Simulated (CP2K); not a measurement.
**C3H7Br (1-bromopropane), step by step**

We compute a structure relaxation (MNDOD), then a short trajectory (MNDOD) of C3H7Br (1-bromopropane). 

The calculation is run with CP2K 2026.2.

4 further runs of the same task are left out: 3 that didn't finish, 1 set aside as unsound or not needed.

**What was measured.**

CRC Handbook of Chemistry and Physics quotes, for the gas at 298.15 K: heat of formation -20.8 kcal/mol.

The results are compared with them further down.

### Step 1. The structure to begin with

C3H7Br has 11 atoms, charge 0, and is taken as a singlet. As SMILES, `CCCBr`. The shape is that of a PBE0-D4/def2-TZVP optimisation. This is one conformer, not always the lowest. The run starts from this shape.

Bond lengths: C1–C2 1.517 Å, C2–C3 1.510 Å, C3–Br4 1.953 Å, C1–H5 1.092 Å, C1–H6 1.092 Å, C1–H7 1.093 Å, C2–H8 1.094 Å, C2–H9 1.098 Å, C3–H10 1.089 Å, C3–H11 1.088 Å. Some angles: C1–C2–C3 114.2°, C2–C3–Br4 112.5°, C1–C2–H8 110.4°, C1–C2–H9 109.7°, C3–C2–H8 109.3°, C3–C2–H9 106.4°, C2–C1–H5 111.0°, C2–C1–H6 110.9°, C2–C1–H7 111.1°, C2–C3–H10 112.1°.

### Step 2. A geometry optimisation at MNDOD (run 1)

File mol.inp:

```
&GLOBAL
 PROJECT mol
 RUN_TYPE GEO_OPT
 PRINT_LEVEL LOW
&END

&FORCE_EVAL
 METHOD QS
 &DFT
  CHARGE 0
  MULTIPLICITY 1
  &QS
   METHOD MNDOD
   EPS_DEFAULT 1.0E-10
   &SE
    &COULOMB
     CUTOFF [angstrom] 50
     RC_RANGE [angstrom] 0
    &END
    &EXCHANGE
     CUTOFF [angstrom] 50
     RC_RANGE [angstrom] 0
    &END
   &END
  &END
  &POISSON
   PERIODIC NONE
   POISSON_SOLVER ANALYTIC
  &END
  &SCF
   SCF_GUESS ATOMIC
   EPS_SCF 1.0E-07
   MAX_SCF 150
   ADDED_MOS 4
   &DIAGONALIZATION
    ALGORITHM STANDARD
   &END
   &MIXING
    METHOD DIRECT_P_MIXING
    ALPHA 0.4
   &END
  &END
  &PRINT
   &MOMENTS
    PERIODIC F
    REFERENCE COM
    MAX_MOMENT 1
   &END
   &MULLIKEN OFF
   &END
   &HIRSHFELD OFF
   &END
  &END
 &END
 &SUBSYS
  &CELL
   ABC [angstrom] 14.9 15.7 15.7
   PERIODIC NONE
  &END
  &COORD
   C      6.683750     9.100050     8.339900
   C      7.006450     7.665550     8.713600
   C      7.990350     6.990350     7.788800
   Br     7.281750     6.758550     5.983700
   H      6.218650     9.152650     7.353700
   H      5.996350     9.545250     9.061700
   H      7.588550     9.713650     8.316300
   H      6.091150     7.068950     8.764100
   H      7.451750     7.635550     9.716300
   H      8.903650     7.571450     7.665800
   H      8.243750     5.986350     8.122600
  &END
 &END
&END

&MOTION
 &GEO_OPT
  OPTIMIZER BFGS
  MAX_ITER 100
  MAX_FORCE 4.5E-04
  RMS_FORCE 3.0E-04
 &END
 &PRINT
  &TRAJECTORY
   &EACH
    GEO_OPT 1
   &END
  &END
  &FORCES ON
   &EACH
    GEO_OPT 1
   &END
  &END
  &RESTART OFF
  &END
  &RESTART_HISTORY OFF
  &END
 &END
&END
```

The run is started by

```sh
$ OMP_NUM_THREADS=1 cp2k.psmp -i mol.inp -o mol.out
```

What it wrote:

```text
CP2K| version string:                                       CP2K version 2026.2
[...]
 GLOBAL| Method name                                                        CP2K
[...]
 GLOBAL| Run type                                                        GEO_OPT
[...]
                             - Atoms:                                         11
[...]
                             - Spherical basis functions:                     28
[...]
 Number of electrons:                                                         26
[...]
     1 P_Mix/Diag. 0.40E+00    0.0     0.78360771       -20.2737293373 -2.03E+01
[...]
  *** SCF run converged in    16 steps ***
[...]
 ENERGY| Total FORCE_EVAL ( QS ) energy [hartree]            -26.916944779129672
[...]
 OPT| Step number                                                              0
[...]
 OPT| Total energy [hartree]                                      -26.9169447791
[...]
 OPT| Step number                                                              7
[...]
 OPT| Total energy [hartree]                                      -26.9207155224
[...]
 OPT| Step number                                                              8
[...]
 OPT| Total energy [hartree]                                      -26.9207182453
[...]
 ***                    GEOMETRY OPTIMIZATION COMPLETED                      ***
[...]
     8 DIIS/Diag.  0.44E-07    0.0     0.00000008       -26.9207182453 -3.55E-13
  *** SCF run converged in     8 steps ***
  Core-core repulsion energy [eV]:                           1645.96691443647865
  Core Hamiltonian energy [eV]:                             -1124.59583642660982
  Two-electron integral energy [eV]:                        -2507.84215175469717
  Electronic energy [eV]:                                   -2378.51691230395863
  Total energy [eV]:                                         -732.54999786747987
  Atomic reference energy [eV]:                               731.69298151501209
  Heat of formation [kcal/mol]:                               -19.76326815464265
[...]
 SE_DIPOLE| Moment [Debye]         -0.51740655      -0.42276851      -1.85272789
 SE_DIPOLE| Derivative [a.u.]       0.00000000       0.00000000       0.00000000
 ENERGY| Total FORCE_EVAL ( QS ) energy [hartree]            -26.920718245315541
[...]
```

It took 1.1 s on 1 thread of Intel Xeon 6975P-C (Granite Rapids), shared host; peak memory 0.19 GiB.

Step by step:

| step | energy from the first frame kept (eV) | largest force (eV/Å) |
| --- | --- | --- |
| 1 | 0.0000 | 0.3806 |
| 2 | -0.0088 | 0.1728 |
| 3 | -0.0142 | 0.1146 |
| 4 | -0.0179 | 0.0853 |
| 5 | -0.0209 | 0.0632 |
| 6 | -0.0216 | 0.0361 |
| 7 | -0.0217 | 0.0159 |
| 8 | -0.0218 | 0.0137 |
| 9 | -0.0218 | 0.0137 |

After the run. Bond lengths: C1–C2 1.531 Å, C2–C3 1.533 Å, C3–Br4 1.927 Å, C1–H5 1.108 Å, C1–H6 1.110 Å, C1–H7 1.109 Å, C2–H8 1.115 Å, C2–H9 1.117 Å, C3–H10 1.110 Å, C3–H11 1.112 Å. Some angles: C1–C2–C3 116.8°, C2–C3–Br4 113.6°, C1–C2–H8 109.1°, C1–C2–H9 108.2°, C3–C2–H8 109.6°, C3–C2–H9 106.8°, C2–C1–H5 112.4°, C2–C1–H6 109.7°, C2–C1–H7 111.7°, C2–C3–H10 111.9°.

### Step 3. Molecular dynamics at MNDOD (NVE dynamics) (run 2)

File cp2k_ase.py:

```python
import numpy as np
from ase import Atoms
from ase.calculators.cp2k import CP2K
from ase import units
from ase.md.verlet import VelocityVerlet
from ase.md.velocitydistribution import MaxwellBoltzmannDistribution, Stationary, ZeroRotation

atoms = Atoms(['C', 'C', 'C', 'Br', 'H', 'H', 'H', 'H', 'H', 'H', 'H'],
              positions=[(6.670329, 9.127377, 8.348645),
                         (7.012638, 7.672543, 8.682553),
                         (8.002976, 6.963170, 7.751810),
                         (7.321966, 6.678518, 5.971539),
                         (6.164539, 9.227630, 7.367967),
                         (5.983152, 9.536090, 9.118396),
                         (7.575007, 9.768770, 8.334580),
                         (6.069640, 7.081365, 8.745203),
                         (7.456236, 7.645306, 9.707762),
                         (8.951008, 7.531420, 7.644623),
                         (8.248660, 5.956161, 8.153429)])
atoms.set_cell([15.0, 15.8, 15.7])
atoms.center()
cp2k_input = """
&FORCE_EVAL
  METHOD QUICKSTEP
  &DFT
    &QS
      METHOD MNDOD
      EPS_DEFAULT 1.0E-10
      &SE
        &COULOMB
          CUTOFF [angstrom] 50
          RC_RANGE [angstrom] 0
        &END COULOMB
        &EXCHANGE
          CUTOFF [angstrom] 50
          RC_RANGE [angstrom] 0
        &END EXCHANGE
      &END SE
    &END QS
    &POISSON
      PERIODIC NONE
      POISSON_SOLVER ANALYTIC
    &END POISSON
    &SCF
      SCF_GUESS ATOMIC
      EPS_SCF 1.0E-07
      MAX_SCF 150
      ADDED_MOS 4
      &DIAGONALIZATION
        ALGORITHM STANDARD
      &END DIAGONALIZATION
      &MIXING
        METHOD DIRECT_P_MIXING
        ALPHA 0.4
      &END MIXING
    &END SCF
    &PRINT
      &MOMENTS
        PERIODIC F
        REFERENCE COM
        MAX_MOMENT 1
      &END MOMENTS
      &MULLIKEN OFF
      &END MULLIKEN
      &HIRSHFELD OFF
      &END HIRSHFELD
    &END PRINT
  &END DFT
  &SUBSYS
  &END SUBSYS
&END FORCE_EVAL
"""
calculator = CP2K(command="cp2k.psmp -s", label="gas", inp=cp2k_input, basis_set=None, basis_set_file=None, potential_file=None, pseudo_potential=None, xc=None, cutoff=None, max_scf=None, charge=None, uks=False,
            force_eval_method=None, print_level="LOW", poisson_solver=None, stress_tensor=False)
atoms.calc = calculator
MaxwellBoltzmannDistribution(atoms, temperature_K=300, rng=np.random.default_rng(4525))
Stationary(atoms)
ZeroRotation(atoms)
dyn = VelocityVerlet(atoms, timestep=0.5 * units.fs, trajectory="md.traj")
def report():
    print(f"{dyn.nsteps:4d} {atoms.get_potential_energy():16.6f} {atoms.get_kinetic_energy():10.6f} {atoms.get_temperature():8.1f}")
dyn.attach(report)
print("step   Epot/eV   Ekin/eV   T/K")
dyn.run(30)
```

The run is started by

```sh
$ OMP_NUM_THREADS=1 python cp2k_ase.py
```

What it wrote:

```text
cp2k_ase.py:76: DeprecationWarning: Use thermalize_momenta
  MaxwellBoltzmannDistribution(atoms, temperature_K=300, rng=np.random.default_rng(4525))
step   Epot/eV   Ekin/eV   T/K
   0      -732.549998   0.297945    209.5
   1      -732.545052   0.293065    206.1
   2      -732.531490   0.279678    196.7
   3      -732.512057   0.260471    183.2
   4      -732.490304   0.238926    168.0
   5      -732.469521   0.218278    153.5
   6      -732.451858   0.200650    141.1
   7      -732.437892   0.186628    131.3
   8      -732.426751   0.175376    123.3
   9      -732.416716   0.165235    116.2
  10      -732.406127   0.154597    108.7
  11      -732.394256   0.142774    100.4
  12      -732.381862   0.130521     91.8
  13      -732.371141   0.119987     84.4
  14      -732.365017   0.114026     80.2
  15      -732.365992   0.115062     80.9
  16      -732.374994   0.123986     87.2
  17      -732.390786   0.139576     98.2
  18      -732.410223   0.158754    111.7
  19      -732.429275   0.177575    124.9
  20      -732.444355   0.192525    135.4
  21      -732.453407   0.201573    141.8
  22      -732.456349   0.204619    143.9
  23      -732.454802   0.203233    142.9
  24      -732.451290   0.199875    140.6
  25      -732.448235   0.196914    138.5
  26      -732.447105   0.195788    137.7
  27      -732.447956   0.196556    138.2
  28      -732.449491   0.197957    139.2
  29      -732.449611   0.197946    139.2
  30      -732.446266   0.194530    136.8
```

gas.out:

```text
CP2K| version string:                                       CP2K version 2026.2
 CP2K| Input file name                                                   gas.inp

 GLOBAL| Basis set file name                                           BASIS_SET
 GLOBAL| Potential file name                                           POTENTIAL
 GLOBAL| Coordinate file name                                      __STD_INPUT__
 GLOBAL| Method name                                                        CP2K
 GLOBAL| Project name                                                        gas
 GLOBAL| Run type                                                   ENERGY_FORCE
 GLOBAL| FFT library                                                       FFTW3
 GLOBAL| Diagonalization library                                       ScaLAPACK
 GLOBAL| Global print level                                                  LOW
 GLOBAL| Total number of message passing processes                             1
 GLOBAL| Number of threads for this process                                    1
 GLOBAL| CPU model name                                 Intel(R) Xeon(R) 6975P-C

 GENERATE|  Preliminary Number of Bonds generated:                             0
 GENERATE|  Achieved consistency in connectivity generation.

 *** WARNING in qs_kind_types.F:2264 :: Information provided in the input ***
 *** file regarding BASIS for KIND <C> will be ignored!                   ***

 *** WARNING in qs_kind_types.F:2264 :: Information provided in the input ***
 *** file regarding BASIS for KIND <Br> will be ignored!                  ***

 *** WARNING in qs_kind_types.F:2264 :: Information provided in the input ***
 *** file regarding BASIS for KIND <H> will be ignored!                   ***

                                   2008 - 2015

[... 84 lines left out ...]
 SE_DIPOLE| Dipole type                                             non-periodic
[... 33 lines left out ...]
  *** SCF run converged in    13 steps ***
[... 13 lines left out ...]
 SE_DIPOLE| Moment [Debye]         -0.51721147      -0.41893212      -1.85295957
[... 42 lines left out ...]
  Heat of formation [kcal/mol]:                               -19.33646677898533
[... 19 lines left out ...]
  Step     Update method      Time    Convergence         Total energy    Change
[... 29 lines left out ...]
 SE_DIPOLE| Moment [a.u.]          -0.20291493      -0.16240260      -0.72956476
[... 39 lines left out ...]
  Total energy [eV]:                                         -732.49030425003525
[... 7 lines left out ...]
 SE_DIPOLE| Derivative [a.u.]       0.00000000       0.00000000       0.00000000
[... 42 lines left out ...]
 SE_DIPOLE| Dipole type                                             non-periodic
[... 30 lines left out ...]
  *** SCF run converged in    10 steps ***
[... 13 lines left out ...]
 SE_DIPOLE| Moment [Debye]         -0.50825503      -0.41037387      -1.85987395
[... 38 lines left out ...]
  Heat of formation [kcal/mol]:                               -17.17805263774989
[... 19 lines left out ...]
  Step     Update method      Time    Convergence         Total energy    Change
[... 12 lines left out ...]
  *** SCF run converged in    10 steps ***

  Core-core repulsion energy [eV]:                           1645.34947109969175
  Core Hamiltonian energy [eV]:                             -1124.35161976297104
  Two-electron integral energy [eV]:                        -2506.84920390910111
  Electronic energy [eV]:                                   -2377.77622171752137

  Total energy [eV]:                                         -732.42675061782984

  Atomic reference energy [eV]:                               731.69298151501209
  Heat of formation [kcal/mol]:                               -16.92111883375661

 SE_DIPOLE| Dipole type                                             non-periodic
 SE_DIPOLE| Moment [a.u.]          -0.19647050      -0.16289242      -0.73397111
 SE_DIPOLE| Moment [Debye]         -0.49937816      -0.41403120      -1.86556831
 SE_DIPOLE| Derivative [a.u.]       0.00000000       0.00000000       0.00000000

 ENERGY| Total FORCE_EVAL ( QS ) energy [hartree]            -26.916188992033184

 Extrapolation method: ASPC

 Number of electrons:                                                         26
 Number of occupied orbitals:                                                 13
 Number of molecular orbitals:                                                17

 Number of orbital functions:                                                 28
 Number of independent orbital functions:                                     28

 SCF WAVEFUNCTION OPTIMIZATION

  Step     Update method      Time    Convergence         Total energy    Change
  ------------------------------------------------------------------------------
     1 P_Mix/Diag. 0.40E+00    0.0     0.00147508       -26.9158000287 -2.69E+01
     2 P_Mix/Diag. 0.40E+00    0.0     0.00107113       -26.9158057537 -5.72E-06
     3 DIIS/Diag.  0.16E-03    0.0     0.00148364       -26.9158101601 -4.41E-06
     4 DIIS/Diag.  0.52E-04    0.0     0.00009733       -26.9158201925 -1.00E-05
     5 DIIS/Diag.  0.87E-04    0.0     0.00006617       -26.9158201137  7.88E-08
     6 DIIS/Diag.  0.63E-04    0.0     0.00017603       -26.9158201719 -5.82E-08
     7 DIIS/Diag.  0.14E-05    0.0     0.00000425       -26.9158202377 -6.59E-08
     8 DIIS/Diag.  0.68E-06    0.0     0.00000358       -26.9158202378 -1.92E-11
     9 DIIS/Diag.  0.74E-07    0.0     0.00000027       -26.915
```

It took 2.1 s on 1 thread of Intel Xeon 6975P-C (Granite Rapids), shared host; peak memory 0.19 GiB.

Step by step:

| step | potential energy change (eV) | largest force (eV/Å) | temperature (K) |
| --- | --- | --- | --- |
| 0 | 0.0000 | 0.0137 | 210 |
| 2 | 0.0185 | 0.9719 | 197 |
| 4 | 0.0597 | 1.7575 | 168 |
| 6 | 0.0981 | 2.2353 | 141 |
| 8 | 0.1232 | 2.3734 | 123 |
| 10 | 0.1439 | 2.4296 | 109 |
| 12 | 0.1681 | 2.5213 | 92 |
| 14 | 0.1850 | 2.4802 | 80 |
| 16 | 0.1750 | 2.2491 | 87 |
| 18 | 0.1398 | 1.8245 | 112 |
| 20 | 0.1056 | 1.2962 | 135 |
| 22 | 0.0936 | 0.9844 | 144 |
| 24 | 0.0987 | 1.0438 | 141 |
| 26 | 0.1029 | 1.0859 | 138 |
| 28 | 0.1005 | 1.1228 | 139 |
| 30 | 0.1037 | 1.4977 | 137 |

### Step 4. Summary of results

```
                                        quantity           value
           run 1, MNDOD: total energy at the end    -26.92072 Eh
                     run 1, MNDOD: dipole moment          1.97 D
                 run 1, MNDOD: heat of formation  -19.8 kcal/mol
run 2, MNDOD: potential energy of the last frame    -26.91691 Eh
```

The optimisation (run 1, MNDOD) took 8 steps. At MNDOD: The measured heat of formation at 298 K is -20.8 kcal/mol (CRC Handbook of Chemistry and Physics); the method is off by +1.0 kcal/mol. The run spans only 15 fs, so it is not equilibrated: the temperature averages 127 K over its second half, against 210 K at the start, as kinetic energy flows into the vibrations of a start near a minimum.
